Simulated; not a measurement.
# TiSi2 (Zhiqinite): further runs on the relaxed cell, part 4 of 4

This session takes TiSi2 (Zhiqinite) and sets out to relax it again with other functionals.

DFT PBE, scalar-relativistic, plane waves, PAW. The steps go on from the part before. Steps at another level of theory say so in their titles or inputs.

## (5) The cell under r2SCAN

The input, input.yaml:

```yaml
crystal:
  lattice:
    - [0.0, 4.1351811271, 4.2795976061]
    - [2.4038689107, 0.0, 4.2795976061]
    - [2.4038689107, 4.1351811271, 0.0]
  atoms:
    - { symbol: Ti, position: [0.75, 0.75, 0.75] }
    - { symbol: Ti, position: [0.5, 0.5, 0.5] }
    - { symbol: Si, position: [0.086824459, 0.413175541, 0.086824459] }
    - { symbol: Si, position: [0.413175541, 0.086824459, 0.413175541] }
    - { symbol: Si, position: [0.163175541, 0.836824459, 0.163175541] }
    - { symbol: Si, position: [0.836824459, 0.163175541, 0.836824459] }
basis:
  ecutwfc: 500
kpoints:
  mp_grid: { grid: [10, 10, 10] }
hamiltonian:
  xc: r2scan
scf:
  occupations: { method: gaussian, width: 0.1 }
output:
  forces: true
  stress: true
  eigenvalues: true
relax:
  adjacent_minimum: "off"
  f_tol: 0.005
  max_steps: 50
  cell: { stress_tol: 0.05 }
```

Started as:

```console
> dft run input.yaml --threads 2 --pin off --max-ram 5120MiB --backend cpu --events-out ev --progress --plain --runs-dir out
```

The program printed:

```text
Warning: RAYON_NUM_THREADS=2 ignored (pool sized by the plan → 2); use --threads N
Engine: dft, aarch64-unknown-linux-gnu
Pseudopotentials: kind: paw
Pseudopotential: Ti, paw, valence charge 12, recommended cutoff 500 eV (meta_gga), Ti.paw
Pseudopotential: Si, paw, valence charge 4, recommended cutoff 500 eV (meta_gga), Si.paw
Functional definition: r2SCAN
  parameter k0 = 0.174
  parameter k1 = 0.065
  parameter a1 = 4.9479
  exchange = r2scan_x(k0 = k0, k1 = k1, a1 = a1)
  correlation = r2scan_c
Crystal: 6 atoms, lattice volume = 85.082 Å³
Basis set: ecut = 500 eV, 2149 PW (Γ), exchange–correlation on 180×144×144 points (64 copies of the dense FFT grid, shifted against one another)
Bands: 26, of which v1, the nominal top of the filled ones, is band 20 counted from 1 (19 counted from 0)
Symmetry: 8 space group operations
Space group: Fddd (ITA 70), of the structure as read, at distance tolerance 4.4e-5 Å
k-points: 171 of 1000
Non-local potential: Ti, projectors of the file, l = 0: 3, l = 1: 2, l = 2: 3, l = 3: 1
Non-local potential: Si, projectors of the file, l = 0: 2, l = 1: 2, l = 2: 2
PAW form: soft (Blöchl's): semilocal exchange-correlation on the pseudo side does not see the compensation charge
PAW frozen core: Ti, regenerated for the run's functional (the file was generated under x = pbe(κ = 0.804, μ = 0.2195149727645171), c = pbe(β = 0.06672455060314922))
PAW frozen core: Si, regenerated for the run's functional (the file was generated under x = pbe(κ = 0.804, μ = 0.2195149727645171), c = pbe(β = 0.06672455060314922))
PAW one-centre angular grid: Ti, 590 points (default); XC on 160 Gauss nodes
PAW one-centre angular grid: Si, 302 points (default); XC on 160 Gauss nodes
Initial density: superposition of atomic densities (neutral atoms: chi_scale 0, normalization atom), corrected by the library's trained network
Initial wavefunctions: pseudopotential atomic-orbital guess
Functional: x = r2scan, c = r2scan; τ floored in thin density (d = 2e-4 eV/Å³)
SCF iter   1: F=—  HF=-7568.063107 eV  |F-HF|=—  |Δ(HF+E_count)|=         —  Δρ=9.37e-3  dr2=6.47e-2  dr2_τ=4.72e-2  ethr=1.77e-3  ⟨swp⟩=6.1  Hψ=22377  notcnv=0  defer=1
preconditioner: auto → Kerker (q_TF=auto, 2.406 Å⁻¹)  [metal: Δε(μ)=0.003 eV  Ē_g=6.833 eV  σ=0.100 eV  W_gap=0.02  n_scr=16 (ndim 8)  ℏωp=19.7 eV  f_vac=0.000  D(μ)=2.03/eV (n_scr^D=12)]
SCF iter   2: F=—  HF=-7568.175892 eV  |F-HF|=—  |Δ(HF+E_count)|=   1.13e-1  Δρ=3.91e-3  dr2=1.26e-2  dr2_τ=1.01e-3  ethr=1.62e-4  ⟨swp⟩=2.0  Hψ=9743  notcnv=0  defer=239
SCF iter   3: F=—  HF=-7568.176591 eV  |F-HF|=—  |Δ(HF+E_count)|=   6.99e-4  Δρ=2.39e-3  dr2=4.56e-3  dr2_τ=7.18e-5  ethr=3.16e-5  ⟨swp⟩=1.0  Hψ=4207  notcnv=0  defer=239
SCF iter   4: F=—  HF=-7568.176590 eV  |F-HF|=—  |Δ(HF+E_count)|=   6.70e-7  Δρ=2.37e-4  dr2=4.69e-5  dr2_τ=7.03e-7  ethr=1.14e-5  ⟨swp⟩=2.0  Hψ=6249  notcnv=0  defer=239
SCF iter   5: F=—  HF=-7568.176599 eV  |F-HF|=—  |Δ(HF+E_count)|=   9.20e-6  Δρ=3.84e-5  dr2=9.30e-7  dr2_τ=5.69e-8  ethr=1.17e-7  ⟨swp⟩=2.1  Hψ=6741  notcnv=0  defer=239
SCF iter   6: F=-7568.176600 eV  HF=-7568.176600 eV  |F-HF|=9.76e-9  |Δ(HF+E_count)|=   3.99e-7  Δρ=7.74e-6  dr2=4.55e-8  dr2_τ=8.58e-10  ethr=2.50e-10  ⟨swp⟩=9.1  Hψ=20403  notcnv=0
SCF 1 converged in 6 iterations: F = -7568.176600 eV  dr2 = 4.55e-8
relax step   1: F+E_penalty+E_count = -7568.17659980 eV  Δ(F+E_penalty+E_count) = +0.000e0 eV  max|allowed force component| = 3.391e-2 eV/Å  Δτ_max = 0.0000 Å  P = -2.258 GPa  Ω = 85.082 Å³  (6 SCF iters, dr2 threshold 1.00e-7 eV, accepted)
Crystal: 6 atoms, lattice volume = 83.653 Å³
Basis set: ecut = 500 eV, 2121 PW (Γ), exchange–correlation on 180×144×144 points (64 copies of the dense FFT grid, shifted against one another)
Initial density: handed on by an earlier stage of this run
Initial wavefunctions: those handed on with the density
iter 1 solved again at ethr=4.94e-6 eV; its pass at ethr=3.10e-3 eV (dr2=1.98e-3 eV) is discarded
SCF iter   1: F=—  HF=-7568.177284 eV  |F-HF|=—  |Δ(HF+E_count)|=         —  Δρ=1.02e-3  dr2=1.96e-3  dr2_τ=5.63e-3  ethr=4.94e-6  ⟨swp⟩=1.7  Hψ=23558  notcnv=0
preconditioner: auto → Kerker (q_TF=auto, 2.413 Å⁻¹)  [metal: Δε(μ)=0.006 eV  Ē_g=6.839 eV  σ=0.100 eV  W_gap=0.04  n_scr=16 (ndim 8)  ℏωp=19.9 eV  f_vac=0.000  D(μ)=2.03/eV (n_scr^D=12)]
SCF iter   2: F=—  HF=-7568.186223 eV  |F-HF|=—  |Δ(HF+E_count)|=   8.94e-3  Δρ=5.11e-4  dr2=2.00e-4  dr2_τ=2.81e-5  ethr=4.89e-6  ⟨swp⟩=2.0  Hψ=7643  notcnv=0
SCF iter   3: F=—  HF=-7568.186223 eV  |F-HF|=—  |Δ(HF+E_count)|=   2.22e-7  Δρ=2.93e-4  dr2=9.36e-5  dr2_τ=1.33e-6  ethr=5.00e-7  ⟨swp⟩=2.7  Hψ=7075  notcnv=0
SCF iter   4: F=—  HF=-7568.186219 eV  |F-HF|=—  |Δ(HF+E_count)|=   4.24e-6  Δρ=5.17e-5  dr2=3.89e-6  dr2_τ=2.66e-7  ethr=2.34e-7  ⟨swp⟩=2.0  Hψ=6238  notcnv=0
SCF iter   5: F=-7568.186219 eV  HF=-7568.186219 eV  |F-HF|=9.98e-8  |Δ(HF+E_count)|=   2.23e-7  Δρ=1.69e-5  dr2=2.77e-7  dr2_τ=1.01e-8  ethr=1.50e-9  ⟨swp⟩=6.0  Hψ=18955  notcnv=0
SCF 2 converged in 5 iterations: F = -7568.186219 eV  dr2 = 2.77e-7
relax step   2: F+E_penalty+E_count = -7568.18621892 eV  Δ(F+E_penalty+E_count) = -9.619e-3 eV  max|allowed force component| = 1.862e-2 eV/Å  Δτ_max = 0.0014 Å  P = +0.209 GPa  Ω = 83.653 Å³  energy of the carried Pulay correction = +3.299e-4 eV  (5 SCF iters, dr2 threshold 6.00e-7 eV, accepted)
Crystal: 6 atoms, lattice volume = 83.796 Å³
Basis set: ecut = 500 eV, 2129 PW (Γ), exchange–correlation on 180×144×144 points (64 copies of the dense FFT grid, shifted against one another)
iter 1 solved again at ethr=2.29e-7 eV; its pass at ethr=3.10e-3 eV (dr2=9.15e-5 eV) is discarded
SCF iter   1: F=—  HF=-7568.186315 eV  |F-HF|=—  |Δ(HF+E_count)|=         —  Δρ=2.73e-4  dr2=8.97e-5  dr2_τ=9.88e-5  ethr=2.29e-7  ⟨swp⟩=2.0  Hψ=22060  notcnv=0
preconditioner: auto → Kerker (q_TF=auto, 2.412 Å⁻¹)  [metal: Δε(μ)=0.008 eV  Ē_g=6.838 eV  σ=0.100 eV  W_gap=0.05  n_scr=16 (ndim 8)  ℏωp=19.9 eV  f_vac=0.000  D(μ)=2.03/eV (n_scr^D=12)]
SCF iter   2: F=—  HF=-7568.186421 eV  |F-HF|=—  |Δ(HF+E_count)|=   1.07e-4  Δρ=1.24e-4  dr2=1.28e-5  dr2_τ=8.93e-7  ethr=2.24e-7  ⟨swp⟩=2.5  Hψ=7096  notcnv=0
SCF iter   3: F=—  HF=-7568.186420 eV  |F-HF|=—  |Δ(HF+E_count)|=   1.22e-6  Δρ=6.57e-5  dr2=4.81e-6  dr2_τ=1.49e-7  ethr=3.19e-8  ⟨swp⟩=2.5  Hψ=6266  notcnv=0
SCF iter   4: F=-7568.186420 eV  HF=-7568.186420 eV  |F-HF|=9.00e-9  |Δ(HF+E_count)|=   5.48e-7  Δρ=1.37e-5  dr2=1.61e-7  dr2_τ=7.03e-9  ethr=6.72e-10  ⟨swp⟩=3.1  Hψ=16266  notcnv=0
SCF 3 converged in 4 iterations: F = -7568.186420 eV  dr2 = 1.61e-7
relax step   3: F+E_penalty+E_count = -7568.18641957 eV  Δ(F+E_penalty+E_count) = -2.006e-4 eV  max|allowed force component| = 7.225e-3 eV/Å  Δτ_max = 0.0016 Å  P = +0.007 GPa  Ω = 83.796 Å³  energy of the carried Pulay correction = +2.968e-4 eV  (4 SCF iters, dr2 threshold 2.69e-7 eV, accepted)
Crystal: 6 atoms, lattice volume = 83.799 Å³
iter 1 solved again at ethr=1.58e-8 eV; its pass at ethr=3.10e-3 eV (dr2=6.31e-6 eV) is discarded
SCF iter   1: F=—  HF=-7568.186441 eV  |F-HF|=—  |Δ(HF+E_count)|=         —  Δρ=6.93e-5  dr2=6.39e-6  dr2_τ=2.04e-6  ethr=1.58e-8  ⟨swp⟩=2.9  Hψ=22124  notcnv=0
preconditioner: auto → Kerker (q_TF=auto, 2.412 Å⁻¹)  [metal: Δε(μ)=0.006 eV  Ē_g=6.836 eV  σ=0.100 eV  W_gap=0.04  n_scr=16 (ndim 8)  ℏωp=19.9 eV  f_vac=0.000  D(μ)=2.04/eV (n_scr^D=12)]
SCF iter   2: F=—  HF=-7568.186442 eV  |F-HF|=—  |Δ(HF+E_count)|=   5.10e-7  Δρ=3.71e-5  dr2=1.72e-6  dr2_τ=2.92e-8  ethr=1.58e-8  ⟨swp⟩=2.4  Hψ=6003  notcnv=0
SCF iter   3: F=—  HF=-7568.186442 eV  |F-HF|=—  |Δ(HF+E_count)|=   3.54e-7  Δρ=1.72e-5  dr2=4.22e-7  dr2_τ=2.55e-8  ethr=4.30e-9  ⟨swp⟩=2.4  Hψ=6605  notcnv=0
SCF iter   4: F=-7568.186441 eV  HF=-7568.186441 eV  |F-HF|=2.32e-9  |Δ(HF+E_count)|=   6.53e-8  Δρ=3.59e-6  dr2=8.80e-9  dr2_τ=7.04e-10  ethr=7.19e-11  ⟨swp⟩=3.1  Hψ=16688  notcnv=0
SCF 4 converged in 4 iterations: F = -7568.186441 eV  dr2 = 8.80e-9
relax step   4: F+E_penalty+E_count = -7568.18644147 eV  Δ(F+E_penalty+E_count) = -2.190e-5 eV  max|allowed force component| = 4.478e-3 eV/Å  Δτ_max = 0.0005 Å  P = -0.007 GPa  Ω = 83.799 Å³  energy of the carried Pulay correction = +2.960e-4 eV  (4 SCF iters, dr2 threshold 2.88e-8 eV, accepted)
Initial wavefunctions: pseudopotential atomic-orbital guess (no wavefunctions were taken with the density)
iter 1 solved again at ethr=5.60e-8 eV; its pass at ethr=3.10e-3 eV (dr2=2.24e-5 eV) is discarded
SCF iter   1: F=—  HF=-7568.186149 eV  |F-HF|=—  |Δ(HF+E_count)|=         —  Δρ=2.29e-5  dr2=5.10e-8  dr2_τ=5.76e-7  ethr=5.60e-8  ⟨swp⟩=3.0  Hψ=32771  notcnv=0
SCF iter   2: F=—  HF=-7568.186150 eV  |F-HF|=—  |Δ(HF+E_count)|=   4.93e-7  Δρ=1.23e-5  dr2=2.13e-8  dr2_τ=2.24e-8  ethr=1.27e-10  ⟨swp⟩=2.0  Hψ=7555  notcnv=0
SCF iter   3: F=—  HF=-7568.186150 eV  |F-HF|=—  |Δ(HF+E_count)|=   4.35e-8  Δρ=3.02e-6  dr2=7.24e-9  dr2_τ=6.69e-10  ethr=5.33e-11  ⟨swp⟩=2.3  Hψ=6907  notcnv=0
SCF iter   4: F=—  HF=-7568.186150 eV  |F-HF|=—  |Δ(HF+E_count)|=  3.27e-11  Δρ=5.94e-7  dr2=2.72e-10  dr2_τ=2.59e-11  ethr=1.81e-11  ⟨swp⟩=3.0  Hψ=8034  notcnv=0
SCF iter   5: F=-7568.186150 eV  HF=-7568.186150 eV  |F-HF|=1.36e-11  |Δ(HF+E_count)|=  2.23e-10  Δρ=1.47e-7  dr2=1.71e-11  dr2_τ=2.72e-12  ethr=1.00e-12  ⟨swp⟩=5.0  Hψ=16561  notcnv=0
SCF 5 converged in 5 iterations: F = -7568.186150 eV  dr2 = 1.71e-11
relax step   5: F+E_penalty+E_count = -7568.18614959 eV  Δ(F+E_penalty+E_count) = +2.919e-4 eV  max|allowed force component| = 4.477e-3 eV/Å  Δτ_max = 0.0000 Å  P = -0.009 GPa  Ω = 83.799 Å³  stress off target by 2.67e-2 GPa  SCF on the basis re-selected at this cell (its energy is not comparable with the rows above)  (5 SCF iters)
basis re-selected at this cell: Δ(F+E_penalty+E_count) = +2.919e-4 eV, ΔP = -0.002 GPa vs the last step (what re-selecting the basis moved, of the pressure what is left beyond the Pulay correction that the steps carried, after the strain that the cell walked since its last selection, with what the two solves' SCF thresholds leave and, on support functions, any second-order correction that the steps lacked; it is no measure of the basis error at this ecutwfc). This SCF's stress stands 2.67e-2 GPa from its target on what of the cell is left free (relax.cell.stress_tol is 5.00e-2 GPa) and its largest allowed force component is 4.48e-3 eV/Å (relax.f_tol is 5.00e-3 eV/Å): within both
SCF converged after 5 iterations
Free energy (F): -7568.186150 eV
Harris-Foulkes:  -7568.186150 eV  (|F-HF|=1.36e-11)
Internal energy: -7568.175956 eV  (E = F + TS)
E sigma→0 (E₀):  -7568.181053 eV
Entropy (-TS):   -0.010194 eV (-1.699 meV/atom)
Fermi energy:    12.687403 eV
--- Per-component energies (eV) ---
  E_band       = -244.589097
  E_kinetic    = 720.509279
  E_local      = -2014.521543  (includes V_loc(G=0)·N_el)
  E_nonlocal   = 111.468185
  E_hartree    = 879.299798
  E_xc         = -399.416608
  E_vxc        = -476.760994  (∫ρ·V_xc dr)
  E_paw        = -4191.499218  (= ΣΔE_a)
  E_vpaw       = -370.871629  (= ΣTr[D̂ρ^β])
  E_aug_tail   = 0.000201  (compensation charges beyond the density's cutoff)
  E_vtau       = 26.987895  (kinetic-family band-sum trace: ∫τ·v_τ [+ j·A + Jᵃ·Aᵃ] dr)
  E_ewald      = -2673.203402
  E_core_change = -0.812646  (= ΣΔE_core)
  E_smearing   = -0.010194  (= −TS)
  E_closure    = -0.000000  (closes the sum)
  Σ components = -7568.186150   (vs F -7568.186150, Δ=0.00e0)
--- Forces (eV/Å), atoms counted from 1 ---
  atom   1  Ti     0.00000000     0.00000000     0.00000000
  atom   2  Ti     0.00000000    -0.00000000    -0.00000000
  atom   3  Si     0.00000000     0.00447722    -0.00000000
  atom   4  Si     0.00000000    -0.00447722    -0.00000000
  atom   5  Si     0.00000000    -0.00447722     0.00000000
  atom   6  Si     0.00000000     0.00447722     0.00000000
  max |Σ_I F_I| component: 0.00e0 eV/Å
--- Stress (GPa, compression-positive) ---
       -0.026668      -0.000000      -0.000000
       -0.000000      -0.017215       0.000000
       -0.000000       0.000000       0.015901
  P = ⅓ Tr σ = -0.0093 GPa (-0.093 kbar)
--- Band table (eV; the first three rows and the last of 171) ---
  k-point 0: bands = ["-45.9656", "-45.9353", "-21.2979", "-21.2821", "-21.2047", "-21.1894", "-21.1643", "-21.1627", "-0.6973", "5.6403", "6.6904", "6.8910", "7.2927", "8.6227", "8.7748", "9.9028", "10.2497", "10.3669", "10.6675", "11.1145", "11.6973", "14.9486", "16.0463", "16.3373", "16.3408", "16.3432"]
  k-point 1: bands = ["-45.9650", "-45.9358", "-21.2975", "-21.2817", "-21.2073", "-21.1894", "-21.1645", "-21.1623", "-0.5854", "5.4683", "6.1129", "6.8514", "7.6266", "8.6390", "8.8994", "9.8662", "10.1386", "10.3512", "11.1272", "11.1867", "11.6707", "14.8377", "15.9904", "16.0318", "16.2664", "16.4085"]
  k-point 2: bands = ["-45.9634", "-45.9373", "-21.2977", "-21.2795", "-21.2148", "-21.1889", "-21.1658", "-21.1603", "-0.2562", "5.0600", "5.2457", "6.8024", "7.6249", "8.4854", "9.4227", "9.4851", "10.5797", "10.7246", "11.3918", "11.4471", "11.9254", "14.5157", "15.6566", "15.7620", "15.9141", "16.0090"]
  k-point 170: bands = ["-45.9503", "-45.9503", "-21.2572", "-21.2572", "-21.2363", "-21.2363", "-21.1630", "-21.1630", "1.3563", "1.3563", "7.4107", "7.4107", "7.4840", "7.4840", "9.5163", "9.5163", "10.9062", "10.9062", "11.6143", "11.6143", "13.5189", "13.5189", "16.1100", "16.1100", "16.3215", "16.3215"]
--- Relaxed structure (4 steps of the walk, 4 accepted, 1 SCFs on fresh bases) ---
  F+E_penalty+E_count = -7568.18614959 eV   max|allowed force component| = 4.477e-3 eV/Å   (the final SCF, on the basis selected at the relaxed cell)
  cell:  # Å, volume = 83.7990 Å³
    - [0.0, 4.116323421214233, 4.2577969865106065]
    - [2.3906424491698677, 0.0, 4.2577969865106065]
    - [2.3906424491698677, 4.116323421214233, 0.0]
  atoms:
    - { symbol: Ti, position: [0.7499999999999999, 0.7500000000000001, 0.75] }
    - { symbol: Ti, position: [0.49999999999999994, 0.5, 0.5] }
    - { symbol: Si, position: [0.08724111186991726, 0.41275888813008277, 0.08724111186991723] }
    - { symbol: Si, position: [0.41275888813008277, 0.08724111186991723, 0.41275888813008277] }
    - { symbol: Si, position: [0.16275888813008277, 0.8372411118699172, 0.16275888813008277] }
    - { symbol: Si, position: [0.8372411118699172, 0.16275888813008277, 0.8372411118699172] }
```

Run time: 100 s. Hardware: 2 threads of Arm Neoverse V2, shared host; peak memory 0.92 GiB.

Relaxation path:

```csv
step,E - E(step 1) (eV/cell),largest force component (eV/Å),pressure (GPa),volume (Å³)
1,0.0000,0.0339,-2.26,85.08
2,-0.0096,0.0186,0.21,83.65
3,-0.0098,0.0072,0.01,83.80
4,-0.0098,0.0045,-0.01,83.80
5,-0.0096,0.0045,-0.01,83.80
```

Step 1 is the start. Step 5 repeats the geometry before it on a plane-wave basis chosen anew for that cell, so its energy need not be comparable with the rows above.

Lengths and angles in the start's conventional setting:

|  | before | after | change |
| --- | --- | --- | --- |
| a (Å) | 4.808 | 4.781 | -0.6 % |
| b (Å) | 8.270 | 8.233 | -0.5 % |
| c (Å) | 8.559 | 8.516 | -0.5 % |
| volume (Å³/atom) | 14.18 | 13.97 | -1.5 % |
| shortest distance (Å) | 2.534 | 2.519 | -0.6 % |
| space group (0.01 Å) | Fddd | Fddd | same |

The run keeps the 8 symmetry operations of the start, so it could not have lowered the symmetry.

## (6) One structure, several functionals

Lengths are those of the vectors of the cell that was run.

| functional | a (Å) | b (Å) | c (Å) | volume (Å³/atom) | against the listed cell | gap on the mesh (eV) |
| --- | --- | --- | --- | --- | --- | --- |
| PBE | 5.951 | 4.909 | 4.783 | 14.18 | +1.6 % | 0.00 |
| PBEsol | 5.898 | 4.870 | 4.733 | 13.79 | -1.2 % | 0.00 |
| PBE+D3(BJ) | 5.867 | 4.848 | 4.704 | 13.57 | -2.8 % | 0.00 |
| LDA | 5.856 | 4.835 | 4.701 | 13.50 | -3.3 % | 0.00 |
| r2SCAN | 5.922 | 4.883 | 4.760 | 13.97 | +0.0 % | 0.00 |

## (7) What this shows

The summary covers parts 1 to 4.

The volumes rise in the order LDA, PBE+D3(BJ), PBEsol, r2SCAN, PBE, over 5.0 %. r2SCAN comes nearest to the reported cell (+0.0 %).
